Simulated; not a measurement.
# GaBr+ (doublet): one geometry, many settings at distance Ga1–Br2 = 3.134 Å

Aim: run GaBr+ (doublet) at one geometry under a spread of methods and options, and see what each costs and gives.

The runs use an electronic-structure code, Gaussian basis; the settings change from run to run.

18 further runs of the same task are left out: 6 for a known fault of the program, 9 that didn't finish, 3 set aside as unsound or not needed.

### Step 1. What is computed

The geometry derives from a PBE0/def2-TZVP stationary point (not a proven minimum). One bond is set to the value named and the two fragments are kept rigid. No spin-orbit coupling is included. The filled d shell of Ga, Br may be among the frozen orbitals whatever the setting's name suggests; the logs give the count.

2 atoms, charge 1, spin multiplicity 2.

Atoms are counted from 1 here; the program's logs count them from 0.

No contacts short enough for the rule that draws bonds.

Geometry (Å):

```xyz
2
BrGa
Ga    0.0000    0.0000    0.0000
Br    0.0000    0.0000    3.1340
```

### Step 2. MRCISD+Q(7,4)/STO-3G

Input file in.yaml:

```yaml
crystal:
  periodic: [false, false, false]
  atoms:
    - {symbol: Ga, position_ang: [0.000000, 0.000000, 0.000000]}
    - {symbol: Br, position_ang: [0.000000, 0.000000, 3.134000]}
basis:
  gaussian: {orbitals: STO-3G, fitting: {mean_field: def2-universal-jkfit}}
total_charge: 1
magnetization: {spin_polarized: false, initial_magnetization: 1}
hamiltonian: {pseudopotentials: {relativity: none}}
correlation: {method: fic_mrcisd_q, electrons: outside_noble_gas, active_space: {window: {electrons: 7, orbitals: 4}}}
```

On the command line:

```sh
dft run in.yaml --threads 1 --pin off --events-out ev --progress --plain --max-ram 2393MiB
```

Log, shortened:

```text
Functional definition: HF
  name "HF"
  cite "Fock, Z. Phys. 61, 126 (1930) doi:10.1007/BF01340294"
  parent pbe
[...]
532 factors; integrals over basis functions are off by at most 1.8e-2 eV
[...]
mean field -120964.01621997 eV, -4445.3456037288 hartree, gradient 1.3e-6 eV, S^2 0.750000; 27 other end points of the search recorded, 0 dependent functions left out
reference -120964.01621997 eV, -4445.3456037288 hartree; 33, 32 occupied and 3, 4 virtual orbitals, 532 factors
state -120964.01621997 eV, -4445.3456037288 hartree
contracted CI cycle   1: correlation 0.00000000 eV, 0.0000000000 hartree, residual 5.42e0 eV
contracted CI cycle   2: correlation -1.81025566 eV, -0.0665256683 hartree, residual 1.84e0 eV
contracted CI cycle   3: correlation -2.04833490 eV, -0.0752749193 hartree, residual 1.08e0 eV
contracted CI cycle   4: correlation -2.12991303 eV, -0.0782728603 hartree, residual 6.35e-1 eV
contracted CI cycle   5: correlation -2.18308990 eV, -0.0802270739 hartree, residual 7.32e-1 eV
contracted CI cycle   6: correlation -2.22867279 eV, -0.0819022143 hartree, residual 4.66e-1 eV
contracted CI cycle   7: correlation -2.23922964 eV, -0.0822901714 hartree, residual 1.57e-1 eV
contracted CI cycle   8: correlation -2.24062892 eV, -0.0823415941 hartree, residual 7.95e-2 eV
contracted CI cycle   9: correlation -2.24097419 eV, -0.0823542824 hartree, residual 3.59e-2 eV
contracted CI cycle  10: correlation -2.24103038 eV, -0.0823563473 hartree, residual 1.73e-2 eV
[...]
state -120964.01621997 eV, -4445.3456037288 hartree; corrected -120967.25878395 eV, -4445.4647657573 hartree
state -120962.43851981 eV, -4445.2876243173 hartree
contracted CI cycle   1: correlation 0.00000000 eV, 0.0000000000 hartree, residual 4.04e0 eV
contracted CI cycle   2: correlation -0.95505956 eV, -0.0350977915 hartree, residual 7.20e-1 eV
contracted CI cycle   3: correlation -0.97572435 eV, -0.0358572083 hartree, residual 2.56e-1 eV
contracted CI cycle   4: correlation -0.97843187 eV, -0.0359567079 hartree, residual 6.74e-2 eV
contracted CI cycle   5: correlation -0.97861050 eV, -0.0359632727 hartree, residual 3.36e-2 eV
contracted CI cycle   6: correlation -0.97868730 eV, -0.0359660951 hartree, residual 1.84e-2 eV
contracted CI cycle   7: correlation -0.97871751 eV, -0.0359672051 hartree, residual 1.53e-2 eV
contracted CI cycle   8: correlation -0.97872892 eV, -0.0359676244 hartree, residual 9.09e-3 eV
contracted CI cycle   9: correlation -0.97873318 eV, -0.0359677811 hartree, residual 4.77e-3 eV
contracted CI cycle  10: correlation -0.97873441 eV, -0.0359678261 hartree, residual 2.41e-3 eV
contracted CI cycle  11: correlation -0.97873492 eV, -0.0359678450 hartree, residual 1.69e-3 eV
contracted CI cycle  12: correlation -0.97873515 eV, -0.0359678532 hartree, residual 1.44e-3 eV
contracted CI cycle  13: correlation -0.97873531 eV, -0.0359678592 hartree, residual 1.00e-3 eV
state -120962.43851981 eV, -4445.2876243173 hartree; corrected -120963.47738642 eV, -4445.3258019613 hartree
state -120964.01621997 eV, -4445.3456037288 hartree; corrected -120967.25878395 eV, -4445.4647657573 hartree
WARN: 3 active orbitals are nearly empty or full. The corrections depend on them more than the energy does, and are more stable in an active space without them
Total energy: -120967.25878395 eV, -4445.4647657573 hartree
```

Wall time 38 s (1 thread of Arm Neoverse V1, shared host).

From the report: 2 determinants; active occupations 2.00, 2.00, 2.00, 1.00. The report marks this result as in doubt.

### Step 3. BCCD on UHF/6-31G*

Input file in.yaml:

```yaml
crystal:
  periodic: [false, false, false]
  atoms:
    - {symbol: Ga, position_ang: [0.000000, 0.000000, 0.000000]}
    - {symbol: Br, position_ang: [0.000000, 0.000000, 3.134000]}
basis:
  gaussian: {orbitals: "6-31G*"}
total_charge: 1
magnetization: {spin_polarized: true, initial_magnetization: 1}
correlation: {method: bccd, electrons: outside_noble_gas}
output: {forces: true}
```

The command is unchanged.

Log, shortened:

```text
Functional definition: HF
  name "HF"
  cite "Fock, Z. Phys. 61, 126 (1930) doi:10.1007/BF01340294"
  parent pbe
[...]
642 factors; integrals over basis functions are off by at most 3.3e-4 eV
[...]
mean field -122310.68701645 eV, -4494.8348426934 hartree, gradient 1.7e-6 eV, S^2 0.756637; 10 other end points of the search recorded, 0 dependent functions left out
determinant -122310.68701645 eV, -4494.8348426934 hartree, with singles and doubles -122314.67981748 eV, -4494.9815754246 hartree
determinant -122310.35302469 eV, -4494.8225687223 hartree, with singles and doubles -122314.34207108 eV, -4494.9691634734 hartree
determinant -122310.68701645 eV, -4494.8348426934 hartree, with singles and doubles -122314.67961136 eV, -4494.9815678499 hartree
determinant -122310.35302469 eV, -4494.8225687223 hartree, with singles and doubles -122314.34352473 eV, -4494.9692168939 hartree
28 core orbitals not correlated: weight in the atoms' cores, before any rotation towards them, 1.000 or more for the frozen orbitals, at most 0.000 for the correlated occupied ones
reference -122310.68701645 eV, -4494.8348426934 hartree; 5, 4 occupied and 37, 38 virtual orbitals, 642 factors
second order -3.29812340 eV of doubles, -0.00000000 eV of singles
cycle   1  -3.99142886 eV  change    1.2e-3 eV  update   1.5e-3
[...]
cycle  11  -3.99118765 eV  change    1.3e-8 eV  update   1.2e-7
[...]
Total energy: -122314.67820411 eV, -4494.9815161343 hartree
Atom 0 at     0.000000     0.000000     0.000000 Å, force     0.000000     0.000000     0.026590 eV/Å
Atom 1 at     0.000000     0.000000     3.134000 Å, force     0.000000    -0.000000    -0.026590 eV/Å
Dipole moment:     0.000000    -0.000000    -1.135882 e Å
```

It took 30 s on 1 thread of Arm Neoverse V1, shared host.

From the report: ⟨S²⟩ of the determinant 0.757 (pure doublet: 0.75); correlation -3.9912 eV; largest double amplitude 0.06.

### Step 4. CISD/cc-pVTZ

Input file in.yaml:

```yaml
crystal:
  periodic: [false, false, false]
  atoms:
    - {symbol: Ga, position_ang: [0.000000, 0.000000, 0.000000]}
    - {symbol: Br, position_ang: [0.000000, 0.000000, 3.134000]}
basis:
  gaussian: {orbitals: cc-pVTZ, fitting: {mean_field: def2-universal-jkfit}}
total_charge: 1
magnetization: {spin_polarized: false, initial_magnetization: 1}
hamiltonian: {pseudopotentials: {relativity: none}}
correlation: {active_space: {ras: {orbitals: [4, 1, 53], electrons: 9, max_holes: 2, max_particles: 2}, fixed_orbitals: true}}
output: {forces: true}
```

Launched as before.

Log, shortened:

```text
Functional definition: HF
  name "HF"
  cite "Fock, Z. Phys. 61, 126 (1930) doi:10.1007/BF01340294"
  parent pbe
[...]
532 factors; integrals over basis functions are off by at most 2.8e-1 eV
[...]
mean field -122328.92807636 eV, -4495.5051892807 hartree, gradient 7.0e-7 eV, S^2 0.750000; 9 other end points of the search recorded, 0 dependent functions left out
reference -122328.92807636 eV, -4495.5051892807 hartree; 33, 32 occupied and 53, 54 virtual orbitals, 532 factors
state -122333.97616537 eV, -4495.6907031300 hartree
[...]
Total energy: -122333.97616537 eV, -4495.6907031300 hartree
Atom 0 at     0.000000     0.000000     0.000000 Å, force     0.000000    -0.000000     0.013026 eV/Å
Atom 1 at     0.000000     0.000000     3.134000 Å, force    -0.000000     0.000000    -0.013026 eV/Å
Dipole moment:    -0.000000    -0.000000    -1.104204 e Å
```

Run time: 21 s. Hardware: 1 thread of Arm Neoverse V1, shared host; peak memory 0.47 GiB.

From the report: 31,730 determinants.

### Step 5. BCCD/cc-pVDZ

Input file in.yaml:

```yaml
crystal:
  periodic: [false, false, false]
  atoms:
    - {symbol: Ga, position_ang: [0.000000, 0.000000, 0.000000]}
    - {symbol: Br, position_ang: [0.000000, 0.000000, 3.134000]}
basis:
  gaussian: {orbitals: cc-pVDZ}
total_charge: 1
magnetization: {spin_polarized: false, initial_magnetization: 1}
hamiltonian: {xc: {name: PBE}}
correlation: {method: bccd, electrons: valence}
scf: {lower_state_search: off}
output: {forces: true}
```

Launched as before.

Log, shortened:

```text
Functional definition: PBE
  name "PBE"
  cite "Perdew, Burke & Ernzerhof, Phys. Rev. Lett. 77, 3865 (1996) doi:10.1103/PhysRevLett.77.3865"
  parent pbe
[...]
636 factors; integrals over basis functions are off by at most 4.8e-4 eV
[...]
mean field -122396.17141187 eV, -4497.9763362816 hartree, gradient 6.2e-7 eV, S^2 0.750000; 0 other end points of the search recorded, 0 dependent functions left out
18 core orbitals not correlated: weight in the atoms' cores, before any rotation towards them, 1.000 or more for the frozen orbitals, at most 0.000 for the correlated occupied ones
reference -122324.32091176 eV, -4495.3358791045 hartree; 15, 14 occupied and 21, 22 virtual orbitals, 636 factors
second order -4.31817417 eV of doubles, -0.60870933 eV of singles
cycle   1  -5.22345949 eV  change   -3.1e-1 eV  update   6.9e-2
[...]
cycle  15  -5.43844306 eV  change    6.7e-8 eV  update   7.9e-8
[...]
Total energy: -122329.75935482 eV, -4495.5357382007 hartree
Atom 0 at     0.000000     0.000000     0.000000 Å, force     0.000000     0.000000    -0.003367 eV/Å
Atom 1 at     0.000000     0.000000     3.134000 Å, force     0.000000    -0.000000     0.003367 eV/Å
Dipole moment:    -0.000000    -0.000000    -1.135846 e Å
Checks for a lower state left out: starts, cluster_reference, orbital_swaps, neighbouring_geometries, increment
```

Wall time 14 s (1 thread of Arm Neoverse V1, shared host).

From the report: correlation -5.4384 eV; largest double amplitude 0.06.

### Step 6. CASSCF(3,6)/def2-SVP

Input file in.yaml:

```yaml
crystal:
  periodic: [false, false, false]
  atoms:
    - {symbol: Ga, position_ang: [0.000000, 0.000000, 0.000000]}
    - {symbol: Br, position_ang: [0.000000, 0.000000, 3.134000]}
basis:
  gaussian: {orbitals: def2-SVP, fitting: {mean_field: def2-universal-jkfit}}
total_charge: 1
magnetization: {spin_polarized: false, initial_magnetization: 1}
correlation: {active_space: {window: {electrons: 3, orbitals: 6}, states: [{multiplicity: 2, weights: [1, 0.5, 1]}]}}
scf: {lower_state_search: off}
output: {forces: true}
```

Launched as before.

Log, shortened:

```text
Functional definition: HF
  name "HF"
  cite "Fock, Z. Phys. 61, 126 (1930) doi:10.1007/BF01340294"
  parent pbe
[...]
532 factors; integrals over basis functions are off by at most 4.2e-2 eV
[...]
mean field -122311.28375789 eV, -4494.8567725367 hartree, gradient 1.0e-6 eV, S^2 0.750000; 0 other end points of the search recorded, 0 dependent functions left out
reference -122311.28375789 eV, -4494.8567725367 hartree; 33, 32 occupied and 31, 32 virtual orbitals, 532 factors
state -122312.11555974 eV, -4494.8873406909 hartree
state -122307.43021336 eV, -4494.7151573872 hartree
state -122307.25344828 eV, -4494.7086613903 hartree
[...]
Total energy: -122309.23364588 eV, -4494.7814323099 hartree
Atom 0 at     0.000000     0.000000     0.000000 Å, force     0.000000    -0.000000     0.401146 eV/Å
Atom 1 at     0.000000     0.000000     3.134000 Å, force    -0.000000     0.000000    -0.401146 eV/Å
Dipole moment:     0.000000    -0.000000    -1.110109 e Å
Checks for a lower state left out: stability, starts, cluster_reference, orbital_swaps, neighbouring_geometries, increment
```

Wall time 14 s (1 thread of Arm Neoverse V1, shared host).

From the report: 90 determinants; active occupations (of the averaged states) 1.36, 1.02, 0.41, 0.19, 0.01, 0.00.

### Step 7. MRCISD+Q(relaxed)(7,4)/cc-pVDZ

Input file in.yaml:

```yaml
crystal:
  periodic: [false, false, false]
  atoms:
    - {symbol: Ga, position_ang: [0.000000, 0.000000, 0.000000]}
    - {symbol: Br, position_ang: [0.000000, 0.000000, 3.134000]}
basis:
  gaussian: {orbitals: cc-pVDZ}
total_charge: 1
magnetization: {spin_polarized: false, initial_magnetization: 1}
correlation: {method: fic_mrcisd_q_relaxed, electrons: outside_noble_gas, active_space: {window: {electrons: 7, orbitals: 4}}}
scf: {lower_state_search: light}
```

Launched as before.

Log, shortened:

```text
Functional definition: HF
  name "HF"
  cite "Fock, Z. Phys. 61, 126 (1930) doi:10.1007/BF01340294"
  parent pbe
[...]
636 factors; integrals over basis functions are off by at most 4.8e-4 eV
[...]
mean field -122324.98796380 eV, -4495.3603928150 hartree, gradient 2.6e-6 eV, S^2 0.750000; 13 other end points of the search recorded, 0 dependent functions left out
reference -122324.98796380 eV, -4495.3603928150 hartree; 33, 32 occupied and 21, 22 virtual orbitals, 636 factors
state -122324.98796380 eV, -4495.3603928150 hartree
contracted CI cycle   1: correlation 0.00000000 eV, 0.0000000000 hartree, residual 1.42e1 eV
contracted CI cycle   2: correlation -3.67234168 eV, -0.1349560676 hartree, residual 2.33e0 eV
contracted CI cycle   3: correlation -3.82149911 eV, -0.1404375020 hartree, residual 7.03e-1 eV
contracted CI cycle   4: correlation -3.83465622 eV, -0.1409210168 hartree, residual 1.64e-1 eV
contracted CI cycle   5: correlation -3.83525329 eV, -0.1409429589 hartree, residual 4.24e-2 eV
contracted CI cycle   6: correlation -3.83529316 eV, -0.1409444241 hartree, residual 1.26e-2 eV
contracted CI cycle   7: correlation -3.83529658 eV, -0.1409445497 hartree, residual 3.23e-3 eV
contracted CI cycle   8: correlation -3.83529682 eV, -0.1409445586 hartree, residual 1.19e-3 eV
contracted CI cycle   9: correlation -3.83529686 eV, -0.1409445598 hartree, residual 3.54e-4 eV
state -122324.98796380 eV, -4495.3603928150 hartree; corrected -122329.16735518 eV, -4495.5139826152 hartree
WARN: 3 active orbitals are nearly empty or full. The corrections depend on them more than the energy does, and are more stable in an active space without them
Total energy: -122329.16735518 eV, -4495.5139826152 hartree
```

Run time: 13 s. Hardware: 1 thread of Arm Neoverse V1, shared host.

From the report: 1 determinant; active occupations 2.00, 2.00, 2.00, 1.00. The report marks this result as in doubt.

### Step 8. HF/def2-SVP

Input file in.yaml:

```yaml
crystal:
  periodic: [false, false, false]
  atoms:
    - {symbol: Ga, position_ang: [0.000000, 0.000000, 0.000000]}
    - {symbol: Br, position_ang: [0.000000, 0.000000, 3.134000]}
basis:
  gaussian: {orbitals: def2-SVP}
total_charge: 1
magnetization: {spin_polarized: true, initial_magnetization: 1}
hamiltonian: {xc: hf}
output: {orbitals: {seedname: orbitals}}
```

The command is unchanged.

Log, shortened:

```text
Functional definition: HF
  name "HF"
  cite "Fock, Z. Phys. 61, 126 (1930) doi:10.1007/BF01340294"
  parent pbe
[...]
622 factors; integrals over basis functions are off by at most 4.5e-4 eV
[...]
mean field -122311.38781650 eV, -4494.8605966199 hartree, gradient 9.4e-6 eV, S^2 0.756751; 5 other end points of the search recorded, 0 dependent functions left out
reference -122311.38781650 eV, -4494.8605966199 hartree; 33, 32 occupied and 31, 32 virtual orbitals, 622 factors
Total energy: -122311.38781650 eV, -4494.8605966199 hartree
```

Wall time 8.5 s (1 thread of Arm Neoverse V1, shared host).

From the report: ⟨S²⟩ of the determinant 0.757 (pure doublet: 0.75).

### Step 9. HF/aug-cc-pVDZ

in.yaml: that of step 8 with these lines changed.

```diff
@@ -6,3 +6,3 @@
 basis:
-  gaussian: {orbitals: def2-SVP}
+  gaussian: {orbitals: aug-cc-pVDZ}
 total_charge: 1
@@ -10,2 +10,3 @@
 hamiltonian: {xc: hf}
+scf: {lower_state_search: full}
 output: {orbitals: {seedname: orbitals}}
```

Launched as before.

Log, shortened:

```text
Functional definition: HF
  name "HF"
  cite "Fock, Z. Phys. 61, 126 (1930) doi:10.1007/BF01340294"
  parent pbe
[...]
803 factors; integrals over basis functions are off by at most 6.5e-4 eV
[...]
mean field -122325.17446527 eV, -4495.3672466173 hartree, gradient 5.2e-6 eV, S^2 0.757065; 9 other end points of the search recorded, 0 dependent functions left out
reference -122325.17446527 eV, -4495.3672466173 hartree; 33, 32 occupied and 39, 40 virtual orbitals, 803 factors
Total energy: -122325.17446527 eV, -4495.3672466173 hartree
```

It took 16 s on 1 thread of Arm Neoverse V1, shared host.

From the report: ⟨S²⟩ of the determinant 0.757 (pure doublet: 0.75).

### Step 10. CCSD on UHF/def2-SVP

Input file in.yaml:

```yaml
crystal:
  periodic: [false, false, false]
  atoms:
    - {symbol: Ga, position_ang: [0.000000, 0.000000, 0.000000]}
    - {symbol: Br, position_ang: [0.000000, 0.000000, 3.134000]}
basis:
  gaussian: {orbitals: def2-SVP}
total_charge: 1
magnetization: {spin_polarized: true, initial_magnetization: 1}
correlation: {method: ccsd, electrons: outside_noble_gas}
output: {forces: true}
```

Launched as before.

Log, shortened:

```text
Functional definition: HF
  name "HF"
  cite "Fock, Z. Phys. 61, 126 (1930) doi:10.1007/BF01340294"
  parent pbe
[...]
622 factors; integrals over basis functions are off by at most 4.5e-4 eV
[...]
mean field -122311.38781650 eV, -4494.8605966199 hartree, gradient 7.3e-7 eV, S^2 0.756751; 8 other end points of the search recorded, 0 dependent functions left out
determinant -122311.38781650 eV, -4494.8605966199 hartree, with singles and doubles -122315.55392731 eV, -4495.0136983685 hartree
determinant -122311.04378191 eV, -4494.8479535819 hartree, with singles and doubles -122315.21191402 eV, -4495.0011296119 hartree
determinant -122311.38781650 eV, -4494.8605966199 hartree, with singles and doubles -122315.54679988 eV, -4495.0134364403 hartree
determinant -122311.04378191 eV, -4494.8479535819 hartree, with singles and doubles -122315.20768270 eV, -4495.0009741136 hartree
28 core orbitals not correlated: weight in the atoms' cores, before any rotation towards them, 1.000 or more for the frozen orbitals, at most 0.000 for the correlated occupied ones
reference -122311.38781650 eV, -4494.8605966199 hartree; 5, 4 occupied and 31, 32 virtual orbitals, 622 factors
second order -3.44237056 eV of doubles, -0.00000000 eV of singles
cycle   1  -4.15898542 eV  change   -2.0e-6 eV  update   2.2e-6
[...]
cycle   5  -4.15898655 eV  change    1.0e-7 eV  update   1.0e-7
[...]
Total energy: -122315.54680305 eV, -4495.0134365565 hartree
Atom 0 at     0.000000     0.000000     0.000000 Å, force    -0.000000     0.000000    -0.022868 eV/Å
Atom 1 at     0.000000     0.000000     3.134000 Å, force     0.000000    -0.000000     0.022868 eV/Å
Dipole moment:     0.000000     0.000000    -1.119663 e Å
```

Run time: 26 s. Hardware: 1 thread of Arm Neoverse V1, shared host.

From the report: ⟨S²⟩ of the determinant 0.757 (pure doublet: 0.75); correlation -4.1590 eV; T1 0.007; largest double amplitude 0.06.

### Step 11. The runs in one table

 † marks a result that the program doubts.

| level | correlated | functions | energy (eV) | time |
| --- | --- | --- | --- | --- |
| MRCISD+Q(7,4)/STO-3G † | outside noble gas | 36 | -120967.2588 | 38 s |
| BCCD on UHF/6-31G* | outside noble gas | 70 | -122314.6782 | 30 s |
| CISD/cc-pVTZ | outside noble gas | 86 | -122333.9762 | 21 s |
| BCCD/cc-pVDZ (on PBE orbitals) | valence | 54 | -122329.7594 | 14 s |
| CASSCF(3,6)/def2-SVP (mean of several states) |  | 64 | -122309.2336 | 14 s |
| MRCISD+Q(relaxed)(7,4)/cc-pVDZ † | outside noble gas | 54 | -122329.1674 | 13 s |
| HF/def2-SVP |  | 64 | -122311.3878 | 8.5 s |
| HF/aug-cc-pVDZ |  | 72 | -122325.1745 | 16 s |
| CCSD on UHF/def2-SVP | outside noble gas | 64 | -122315.5468 | 26 s |

### Step 12. Results

| quantity | value |
| --- | --- |
| runs | 9 |
| quickest | HF/def2-SVP, 8.5 s |
| slowest | MRCISD+Q(7,4)/STO-3G †, 38 s |

What this shows: Total energies in different bases, with other cores or another treatment of relativity can't be set against each other. MRCISD+Q(7,4)/STO-3G † took 4 times as long as HF/def2-SVP; the jobs differ in more than the method.
